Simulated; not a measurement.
**GaAs: single point**

The task, for GaAs: one run (single point).

Program: the unnamed code. Level of theory: DFT HSE06, spin-orbit coupling, plane waves, PAW. These are calculated values, not measurements.

**The experiment to reproduce.**

“Evidence of valence band perturbations in GaAsN/GaAs(001): A combined variable-angle spectroscopic ellipsometry and modulated photoreflectance investigation”, 2008, arxiv:0805.2212 reports, for a bulk crystal of GaAs at 300 K: band gap 1.412 ± 0.01 eV (direct).

The runs below are set against these values where they give the same quantity.

## 1. The structure to begin with

Symmetry: F-43m, No. 216, cubic system. The conventional cell has a = 5.653 Å, b = 5.653 Å, c = 5.653 Å, α = 90.00°, β = 90.00°, γ = 90.00°. Around Ga (site symmetry -43m) lie 4 As at 2.45 Å. Around As (site symmetry -43m) lie 4 Ga at 2.45 Å.

Structure file:

```
CELL_PARAMETERS angstrom
0.00000 2.82665 2.82665
2.82665 0.00000 2.82665
2.82665 2.82665 0.00000
ATOMIC_POSITIONS crystal
Ga 0.00000 0.00000 0.00000
As 0.25000 0.25000 0.25000
```

## 2. Single point: GaAs

Contents of input.yaml:

```yaml
crystal:
  lattice:
    - [0.0, 2.82665, 2.82665]
    - [2.82665, 0.0, 2.82665]
    - [2.82665, 2.82665, 0.0]
  atoms:
    - { symbol: Ga, position: [0.0, 0.0, 0.0] }
    - { symbol: As, position: [0.25, 0.25, 0.25] }
scf:
  occupations: { method: gaussian, width: 0.01 }
  n_extra_bands: 8
output:
  eigenvalues: true
  eigenstates:
    kpoints:
      - [0, 0, 0]
      - [0, 0.0015, 0.0015]
      - [0, 0.003, 0.003]
      - [0, 0.0045, 0.0045]
      - [0, 0.006, 0.006]
      - [0.001061, 0.001061, 0.002121]
      - [0.002121, 0.002121, 0.004243]
      - [0.003182, 0.003182, 0.006364]
      - [0.004243, 0.004243, 0.008485]
    e_range: [-1.5, 2]
  write_density: true
  write_potential: true
  elf: true
  volumetric_format: npy
hamiltonian:
  xc: hse06
  pseudopotentials: { kind: paw_fr }
kpoints:
  mp_grid: { grid: [8, 8, 8] }
magnetization:
  noncollinear: true
  spin_orbit: true
```

The run is started by

```
> dft run input.yaml --threads 8 --pin off --max-ram 16384MiB --backend cpu --events-out ev --progress --plain --runs-dir out
```

Output:

```text
Warning: RAYON_NUM_THREADS=8 ignored (pool sized by the plan → 8); use --threads N
scf.n_extra_bands = 8 over 28 filled bands (N_el = 28.0): the run solves 36 bands
Engine: dft, x86_64-unknown-linux-gnu
Pseudopotentials: kind: paw_fr
Pseudopotential: Ga, paw_fr, valence charge 13, recommended cutoff 420 eV (normal), Ga.paw#standard-fr
Pseudopotential: As, paw_fr, valence charge 15, recommended cutoff 420 eV (normal), As.paw#standard-fr
Functional definition: HSE06
  parameter a = 0.25
  parameter omega = 0.11/bohr
  exchange = pbe_x - a*pbe_x_sr(omega) + a*exact_x_sr(omega)
  correlation = pbe_c
non-collinear run that drives no moment, with spin-orbit: no starting moment large enough to seed its density (crystal.atoms[].spin), no starting occupations that ask for one, no magnetisation constraint and no magnetic field, so the semilocal B_xc is pinned to zero
Crystal: 2 atoms, lattice volume = 45.170 Å³
Basis set: ecut = 420 eV, 893 PW (Γ)
Bands: 36, of which v1, the nominal top of the filled ones, is band 28 counted from 1 (27 counted from 0)
Symmetry: 24 space group operations + 24 with time reversal
Magnetic group: BNS 216.75 (UNI 1577), of the structure as read, at distance tolerance 3.6e-5 Å
k-points: 29 of 512 (time reversal used)
Projection manifold: j_resolved (fully-relativistic pseudo-atomic orbitals)
Non-local potential: Ga, projectors of the file, l = 0: 2, l = 1: 4, l = 2: 6, l = 3: 2
Non-local potential: As, projectors of the file, l = 0: 2, l = 1: 4, l = 2: 6, l = 3: 2
PAW form: soft (Blöchl's): semilocal exchange-correlation on the pseudo side does not see the compensation charge
PAW frozen core: Ga, regenerated for the run's functional, and the local potential with it (the file was generated under x = pbe(κ = 0.804, μ = 0.2195149727645171), c = pbe(β = 0.06672455060314922))
PAW frozen core: As, regenerated for the run's functional, and the local potential with it (the file was generated under x = pbe(κ = 0.804, μ = 0.2195149727645171), c = pbe(β = 0.06672455060314922))
PAW one-centre angular grid: Ga, 590 points (default); XC on 96 Gauss nodes
PAW one-centre angular grid: As, 590 points (default); XC on 187 of its mesh's 2695 points in the sphere
Initial density: superposition of atomic densities (chi_scale 0.1, normalization cell, long waves kept (reshape's long-wave potential 0.00 eV rms))
Initial wavefunctions: pseudopotential atomic-orbital guess
Functional: x = pbe(κ = 0.804, μ = 0.2195149727645171), c = pbe(β = 0.06672455060314922), warm-up for x = pbe(κ = 0.804, μ = 0.2195149727645171) + 0.25 (exact − pbe) at short range (hse, ω = 0.20786987370883472 Å⁻¹), c = pbe(β = 0.06672455060314922); HSE06 as pw.x's `hse` composes it (authors' and Libxc's form: `xc: wpbeh`)
SCF iter   1: F=—  HF=-8639.984480 eV  |F-HF|=—  |Δ(HF+E_count)|=         —  Δρ=3.65e-2  dr2=3.55e-1  dr2_m=0.00e0 (ungated)  ethr=1.00e-1  |M|=0.00e0 ∫|m|=0.00e0 μB  |m|>n=0.0e0 m-floor=0.0e0 τ_xc=0.0e0  β_m=0.30  ⟨swp⟩=4.5  Hψ=3585  notcnv=0
preconditioner: auto → none  [insulator: Δε(μ)=0.385 eV  Ē_g=15.768 eV  σ=0.010 eV  W_gap=1.00  n_scr=14 (ndim 8)  ℏωp=23.4 eV  f_vac=0.001  D(μ)=0.00/eV (n_scr^D=0)]
SCF iter   2: F=—  HF=-8640.071758 eV  |F-HF|=—  |Δ(HF+E_count)|=   8.73e-2  Δρ=2.62e-2  dr2=1.99e-1  dr2_m=0.00e0 (ungated)  ethr=1.27e-3  |M|=0.00e0 ∫|m|=0.00e0 μB  |m|>n=0.0e0 m-floor=0.0e0 τ_xc=0.0e0  β_m=0.65  ⟨swp⟩=4.6  Hψ=2762  notcnv=0  defer=6
iter 3 solved again at ethr=5.92e-5 eV; its pass at ethr=7.12e-4 eV (dr2=1.66e-2 eV) is discarded
SCF iter   3: F=—  HF=-8640.051171 eV  |F-HF|=—  |Δ(HF+E_count)|=   2.06e-2  Δρ=6.83e-3  dr2=1.68e-2  dr2_m=0.00e0 (ungated)  ethr=5.92e-5  |M|=0.00e0 ∫|m|=0.00e0 μB  |m|>n=0.0e0 m-floor=0.0e0 τ_xc=0.0e0  β_m=0.53  ⟨swp⟩=2.6  Hψ=4560  notcnv=0
SCF iter   4: F=—  HF=-8640.043368 eV  |F-HF|=—  |Δ(HF+E_count)|=   7.80e-3  Δρ=2.72e-3  dr2=3.23e-3  dr2_m=0.00e0 (ungated)  ethr=5.92e-5  |M|=0.00e0 ∫|m|=0.00e0 μB  |m|>n=0.0e0 m-floor=0.0e0 τ_xc=0.0e0  β_m=0.65  ⟨swp⟩=3.0  Hψ=2393  notcnv=0
SCF iter   5: F=—  HF=-8640.042635 eV  |F-HF|=—  |Δ(HF+E_count)|=   7.32e-4  Δρ=1.18e-3  dr2=3.87e-4  dr2_m=0.00e0 (ungated)  ethr=1.15e-5  |M|=0.00e0 ∫|m|=0.00e0 μB  |m|>n=0.0e0 m-floor=0.0e0 τ_xc=0.0e0  β_m=0.76  ⟨swp⟩=3.3  Hψ=2398  notcnv=0  defer=2
SCF iter   6: F=—  HF=-8640.042620 eV  |F-HF|=—  |Δ(HF+E_count)|=   1.52e-5  Δρ=1.42e-4  dr2=8.71e-6  dr2_m=0.00e0 (ungated)  ethr=1.38e-6  |M|=0.00e0 ∫|m|=0.00e0 μB  |m|>n=0.0e0 m-floor=0.0e0 τ_xc=0.0e0  β_m=0.67  ⟨swp⟩=3.2  Hψ=2702  notcnv=0
SCF iter   7: F=-8640.042615 eV  HF=-8640.042614 eV  |F-HF|=1.40e-6  |Δ(HF+E_count)|=   5.91e-6  Δρ=7.45e-5  dr2=1.44e-6  dr2_m=0.00e0 (ungated)  ethr=3.11e-8  |M|=0.00e0 ∫|m|=0.00e0 μB  |m|>n=0.0e0 m-floor=0.0e0 τ_xc=0.0e0  ⟨swp⟩=4.0  Hψ=3004  notcnv=0
SCF 1 stopped early in 7 iterations: F = -8640.042615 eV  dr2 = 1.44e-6
Projection manifold: j_resolved (fully-relativistic pseudo-atomic orbitals)
Initial density: handed on by an earlier stage of this run
Initial wavefunctions: those handed on with the density
Functional: x = pbe(κ = 0.804, μ = 0.2195149727645171) + 0.25 (exact − pbe) at short range (hse, ω = 0.20786987370883472 Å⁻¹), c = pbe(β = 0.06672455060314922); HSE06 as pw.x's `hse` composes it (authors' and Libxc's form: `xc: wpbeh`)
Exchange kernel: α = 0.2500, screened, ω = 0.2079 Å⁻¹, Wigner–Seitz truncation, v(0) = 1046.9310 eV·Å³, q-mesh 8×8×8, nearest image of the exchange supercell L = 31.98 Å, pair-density grid 15×15×15, without the augmentation charges, whose exchange is taken in its separable form by FFT convolution over the k-point mesh (sized by the pseudopotential files, 24×24×24 at the most), smooth part of the exact exchange by density-matrix convolution
Frozen-core exchange: fock
SCF iter   1: F=—  HF=-8640.264475 eV  |F-HF|=—  |Δ(HF+E_count)|=         —  Δρ=1.30e-2  dr2=2.94e-2  dr2_m=0.00e0 (ungated)  ethr=5.14e-8  |M|=0.00e0 ∫|m|=0.00e0 μB  |m|>n=0.0e0 m-floor=0.0e0 τ_xc=0.0e0  β_m=0.30  ⟨swp⟩=7.7  Hψ=5570  notcnv=0
preconditioner: auto → none  [insulator: Δε(μ)=1.181 eV  Ē_g=18.196 eV  σ=0.010 eV  W_gap=1.00  n_scr=14 (ndim 8)  ℏωp=23.4 eV  f_vac=0.077  D(μ)=0.00/eV (n_scr^D=0)]
SCF iter   2: F=—  HF=-8640.249059 eV  |F-HF|=—  |Δ(HF+E_count)|=   1.54e-2  Δρ=5.66e-3  dr2=1.28e-2  dr2_m=0.00e0 (ungated)  ethr=5.14e-8  |M|=0.00e0 ∫|m|=0.00e0 μB  |m|>n=0.0e0 m-floor=0.0e0 τ_xc=0.0e0  β_m=0.38  ⟨swp⟩=5.0  Hψ=4421  notcnv=0
SCF iter   3: F=—  HF=-8640.244680 eV  |F-HF|=—  |Δ(HF+E_count)|=   4.38e-3  Δρ=2.75e-3  dr2=2.10e-3  dr2_m=0.00e0 (ungated)  ethr=5.14e-8  |M|=0.00e0 ∫|m|=0.00e0 μB  |m|>n=0.0e0 m-floor=0.0e0 τ_xc=0.0e0  β_m=0.57  ⟨swp⟩=5.0  Hψ=4016  notcnv=0
SCF iter   4: F=—  HF=-8640.254233 eV  |F-HF|=—  |Δ(HF+E_count)|=   9.55e-3  Δρ=1.61e-3  dr2=6.80e-4  dr2_m=0.00e0 (ungated)  ethr=5.14e-8  |M|=0.00e0 ∫|m|=0.00e0 μB  |m|>n=0.0e0 m-floor=0.0e0 τ_xc=0.0e0  β_m=0.57  ⟨swp⟩=5.0  Hψ=4247  notcnv=0
SCF iter   5: F=—  HF=-8640.254020 eV  |F-HF|=—  |Δ(HF+E_count)|=   2.13e-4  Δρ=4.91e-4  dr2=1.26e-4  dr2_m=0.00e0 (ungated)  ethr=5.14e-8  |M|=0.00e0 ∫|m|=0.00e0 μB  |m|>n=0.0e0 m-floor=0.0e0 τ_xc=0.0e0  β_m=0.60  ⟨swp⟩=4.0  Hψ=3655  notcnv=0
SCF iter   6: F=—  HF=-8640.253986 eV  |F-HF|=—  |Δ(HF+E_count)|=   3.38e-5  Δρ=2.16e-4  dr2=3.46e-5  dr2_m=0.00e0 (ungated)  ethr=5.14e-8  |M|=0.00e0 ∫|m|=0.00e0 μB  |m|>n=0.0e0 m-floor=0.0e0 τ_xc=0.0e0  β_m=0.80  ⟨swp⟩=3.0  Hψ=2200  notcnv=0
SCF iter   7: F=-8640.254106 eV  HF=-8640.254111 eV  |F-HF|=4.50e-6  |Δ(HF+E_count)|=   1.24e-4  Δρ=1.57e-4  dr2=6.81e-6  dr2_m=0.00e0 (ungated)  ethr=5.14e-8  |M|=0.00e0 ∫|m|=0.00e0 μB  |m|>n=0.0e0 m-floor=0.0e0 τ_xc=0.0e0  ⟨swp⟩=4.0  Hψ=3125  notcnv=0
SCF 2 stopped early in 7 iterations: F = -8640.254106 eV  dr2 = 6.81e-6
hybrid outer 1: dexx = +1.069e-2 eV, tail = 8.27e-5 eV
Projection manifold: j_resolved (fully-relativistic pseudo-atomic orbitals)
Exchange kernel: α = 0.2500, screened, ω = 0.2079 Å⁻¹, Wigner–Seitz truncation, v(0) = 1046.9310 eV·Å³, q-mesh 8×8×8, nearest image of the exchange supercell L = 31.98 Å, pair-density grid 15×15×15, without the augmentation charges, whose exchange is taken in its separable form by FFT convolution over the k-point mesh (sized by the pseudopotential files, 24×24×24 at the most), smooth part of the exact exchange by density-matrix convolution
Frozen-core exchange: fock
SCF iter   1: F=—  HF=-8640.254232 eV  |F-HF|=—  |Δ(HF+E_count)|=         —  Δρ=6.70e-5  dr2=1.59e-6  dr2_m=0.00e0 (ungated)  ethr=1.48e-6  |M|=0.00e0 ∫|m|=0.00e0 μB  |m|>n=0.0e0 m-floor=0.0e0 τ_xc=0.0e0  β_m=0.30  ⟨swp⟩=3.7  Hψ=2296  notcnv=0
preconditioner: auto → none  [insulator: Δε(μ)=1.289 eV  Ē_g=18.025 eV  σ=0.010 eV  W_gap=1.00  n_scr=14 (ndim 8)  ℏωp=23.4 eV  f_vac=0.079  D(μ)=0.00/eV (n_scr^D=0)]
SCF iter   2: F=—  HF=-8640.254236 eV  |F-HF|=—  |Δ(HF+E_count)|=   3.27e-6  Δρ=4.44e-5  dr2=5.56e-7  dr2_m=0.00e0 (ungated)  ethr=4.63e-9  |M|=0.00e0 ∫|m|=0.00e0 μB  |m|>n=0.0e0 m-floor=0.0e0 τ_xc=0.0e0  β_m=0.30  ⟨swp⟩=4.0  Hψ=3472  notcnv=0
SCF iter   3: F=—  HF=-8640.254236 eV  |F-HF|=—  |Δ(HF+E_count)|=   1.18e-7  Δρ=3.60e-5  dr2=3.41e-7  dr2_m=0.00e0 (ungated)  ethr=1.70e-9  |M|=0.00e0 ∫|m|=0.00e0 μB  |m|>n=0.0e0 m-floor=0.0e0 τ_xc=0.0e0  β_m=0.59  ⟨swp⟩=3.0  Hψ=2071  notcnv=0
iter 4 solved again at ethr=1.79e-11 eV; its pass at ethr=9.30e-10 eV (dr2=5.01e-9 eV) is discarded
SCF iter   4: F=-8640.254235 eV  HF=-8640.254235 eV  |F-HF|=3.41e-9  |Δ(HF+E_count)|=   8.48e-8  Δρ=5.12e-6  dr2=1.29e-8  dr2_m=0.00e0 (ungated)  ethr=1.79e-11  |M|=0.00e0 ∫|m|=0.00e0 μB  |m|>n=0.0e0 m-floor=0.0e0 τ_xc=0.0e0  ⟨swp⟩=4.1  Hψ=4878  notcnv=0  defer=2
SCF 3 converged in 4 iterations: F = -8640.254235 eV  dr2 = 1.29e-8
hybrid outer 2: dexx = +1.731e-6 eV, tail = 6.72e-8 eV, Δε = 2.70e-3 eV (about 1.19e-4 eV left of the loop's levels)
NSCF: frozen V_eff on 9 k-points
hybrid SCF converged: 2 outer / 11 inner (+7 warm-up), last move |dexx| = 1.73e-6 eV, tail = 6.72e-8 eV
Magnetization: |M| = 0.0000 μB,  M = (+0.0000, +0.0000, +0.0000) μB
Absolute magnetization: 0.0000 μB (∫|m|)
  site 0: m = (+0.0000, +0.0000, +0.0000) μB, |m| = 0.0000 μB  (R = 1.01 Å)
  site 1: m = (+0.0000, +0.0000, +0.0000) μB, |m| = 0.0000 μB  (R = 1.01 Å)
Free energy (F): -8640.254235 eV
Frozen-core exchange: fock
Harris-Foulkes:  -8640.254235 eV  (|F-HF|=3.41e-9)
Internal energy: -8640.254235 eV  (E = F + TS)
E sigma→0 (E₀):  -8640.254235 eV
Fermi energy:    8.547907 eV
--- Per-component energies (eV) ---
  E_band       = -387.467100
  E_kinetic    = 217.740304
  E_local      = -3919.305150  (includes V_loc(G=0)·N_el)
  E_nonlocal   = -244.338641
  E_hartree    = 1979.252049
  E_xc         = -119.407228
  E_vxc        = -110.025474  (∫ρ·V_xc dr)
  E_exx        = -109.337449  (= α·E_x^exact, valence–valence)
  E_paw        = -3745.292721  (= ΣΔE_a)
  E_vpaw       = -71.366519  (= ΣTr[D̂ρ^β])
  E_aug_tail   = -0.000141  (compensation charges beyond the density's cutoff)
  E_ewald      = -2698.918735
  E_core_change = -0.646524  (= ΣΔE_core)
  E_smearing   = -0.000000  (= −TS)
  E_closure    = 0.000000  (closes the sum)
  Σ components = -8640.254235   (vs F -8640.254235, Δ=0.00e0)
--- Band table (eV; the first three rows and the last of 29) ---
  k-point 0: bands = ["-31.2136", "-31.2136", "-31.2136", "-31.2136", "-30.4725", "-30.4725", "-30.4654", "-30.4654", "-30.4654", "-30.4654", "-9.8969", "-9.8969", "-9.8969", "-9.8969", "-9.4522", "-9.4522", "-9.3980", "-9.3980", "-9.3980", "-9.3980", "-6.1802", "-6.1802", "7.5365", "7.5365", "7.9027", "7.9027", "7.9027", "7.9027", "9.1931", "9.1931", "12.1857", "12.1857", "12.3763", "12.3763", "12.3763", "12.3763"]
  k-point 1: bands = ["-31.2135", "-31.2135", "-31.2135", "-31.2135", "-30.4724", "-30.4724", "-30.4654", "-30.4654", "-30.4653", "-30.4653", "-9.8984", "-9.8984", "-9.8984", "-9.8940", "-9.4527", "-9.4527", "-9.4012", "-9.4012", "-9.3981", "-9.3933", "-5.9842", "-5.9842", "5.8175", "5.8175", "7.4179", "7.4179", "7.6494", "7.6522", "10.1864", "10.1864", "12.6123", "12.6123", "12.7495", "12.7507", "12.7956", "12.7956"]
  k-point 2: bands = ["-31.2135", "-31.2134", "-31.2132", "-31.2132", "-30.4721", "-30.4721", "-30.4655", "-30.4655", "-30.4650", "-30.4650", "-9.9023", "-9.9023", "-9.8976", "-9.8915", "-9.4534", "-9.4534", "-9.4084", "-9.4084", "-9.3934", "-9.3866", "-5.4316", "-5.4316", "3.3766", "3.3766", "6.9397", "6.9397", "7.1684", "7.1717", "10.0257", "10.0257", "13.1710", "13.1710", "13.2918", "13.2929", "14.7104", "14.7104"]
  k-point 28: bands = ["-31.2132", "-31.2129", "-31.2129", "-31.2128", "-30.4717", "-30.4714", "-30.4649", "-30.4649", "-30.4649", "-30.4648", "-9.9414", "-9.9070", "-9.8781", "-9.8708", "-9.4962", "-9.4184", "-9.4159", "-9.4011", "-9.3862", "-9.3839", "-3.3721", "-3.3664", "0.5811", "0.6443", "3.8586", "3.9942", "4.1547", "4.1990", "13.1799", "13.2324", "13.3800", "13.4854", "14.1170", "14.2141", "14.6339", "14.6402"]
```

Wall time 6.1 min (8 threads of Intel Xeon Platinum 8259CL at 2.50GHz (Skylake/Cascade Lake), shared host); peak memory 5.5 GiB.

The maps below are laid out on this run's own conventional cell (a, b, c = 5.653, 5.653, 5.653 Å).

Density in a lattice plane of the grid's cell (edges 5.65 and 5.65 Å, at 0.000 of the third edge), which holds Ga.

Values in e/Å³, 12 rows by 12 columns:
```
 7.03  1.56  0.31  0.13  0.06  0.03  0.02  0.03  0.06  0.13  0.31  1.54
 0.41  0.31  0.21  0.15  0.10  0.06  0.05  0.06  0.10  0.15  0.22  0.31
 0.12  0.13  0.15  0.17  0.15  0.13  0.12  0.13  0.15  0.15  0.15  0.13
 0.05  0.06  0.10  0.15  0.21  0.31  0.41  0.31  0.22  0.15  0.10  0.06
 0.02  0.03  0.06  0.13  0.31  1.56  7.02  1.54  0.31  0.13  0.06  0.03
 0.02  0.02  0.05  0.12  0.41  7.03 52.59  7.02  0.41  0.12  0.05  0.02
 0.02  0.03  0.06  0.13  0.31  1.54  7.03  1.56  0.31  0.13  0.06  0.03
 0.05  0.06  0.10  0.15  0.22  0.31  0.41  0.31  0.21  0.15  0.10  0.06
 0.12  0.13  0.15  0.15  0.15  0.13  0.12  0.13  0.15  0.17  0.15  0.13
 0.41  0.31  0.22  0.15  0.10  0.06  0.05  0.06  0.10  0.15  0.21  0.31
 7.02  1.54  0.31  0.13  0.06  0.03  0.02  0.03  0.06  0.13  0.31  1.56
52.59  7.02  0.41  0.12  0.05  0.02  0.02  0.02  0.05  0.12  0.41  7.03
```
Columns run along the first of these edges and rows up along the second, over one cell in 12 and 12 even steps from the bottom left corner. Atoms in the plane (fractional): Ga at (0.00, 0.00), Ga at (0.50, 0.50).

ELF in the same plane.

Ten even steps from '0' (0.01) to '9' (0.55):
```
001345531000000013554310
123457653100000135675432
444689875321012356898644
446899987532223578999864
446799999764446789998764
223578999864446899987532
012356898644444689865321
000135675432123457653100
000013554310001345531000
000012444310801344421000
000013554310001345531000
000135675432123457653100
012356898644444689875321
223578999864446899987532
446789998764446799999764
446899987532223578999864
444689865321012356898644
123457653100000135675432
001345531000000013554310
801344421000000012444310
```
Columns run along the first of these edges and rows up along the second, over one cell in 24 and 20 even steps from the bottom left corner. Atoms in the plane (fractional): Ga at (0.00, 0.00), Ga at (0.50, 0.50).

Both are smooth fields of the valence electrons: close to the nuclei they are not physical.

Maxima of ELF outside the ion cores: 0.81 on the As–Ga line, 1.0 Å from As.

## 3. Summary of results

```
step  volume (Å³/atom)  pressure (GPa)  energy (eV)  gap on the mesh (eV)     time
   2             22.58             n/a    -8640.254                  1.29  6.1 min
```

Against the measured gap of GaAs, 1.412 eV (direct; 300 K; “Evidence of valence band perturbations in GaAsN/GaAs(001): A combined variable-angle spectroscopic ellipsometry and modulated photoreflectance investigation”, 2008, arxiv:0805.2212), the calculated 1.29 eV is off by -0.12 eV. 3 values of this kind are on record (1.412 to 1.51 eV); this one was drawn at random among those near their median, those with a stated uncertainty first. It is a Kohn-Sham gap, without temperature or zero-point motion.
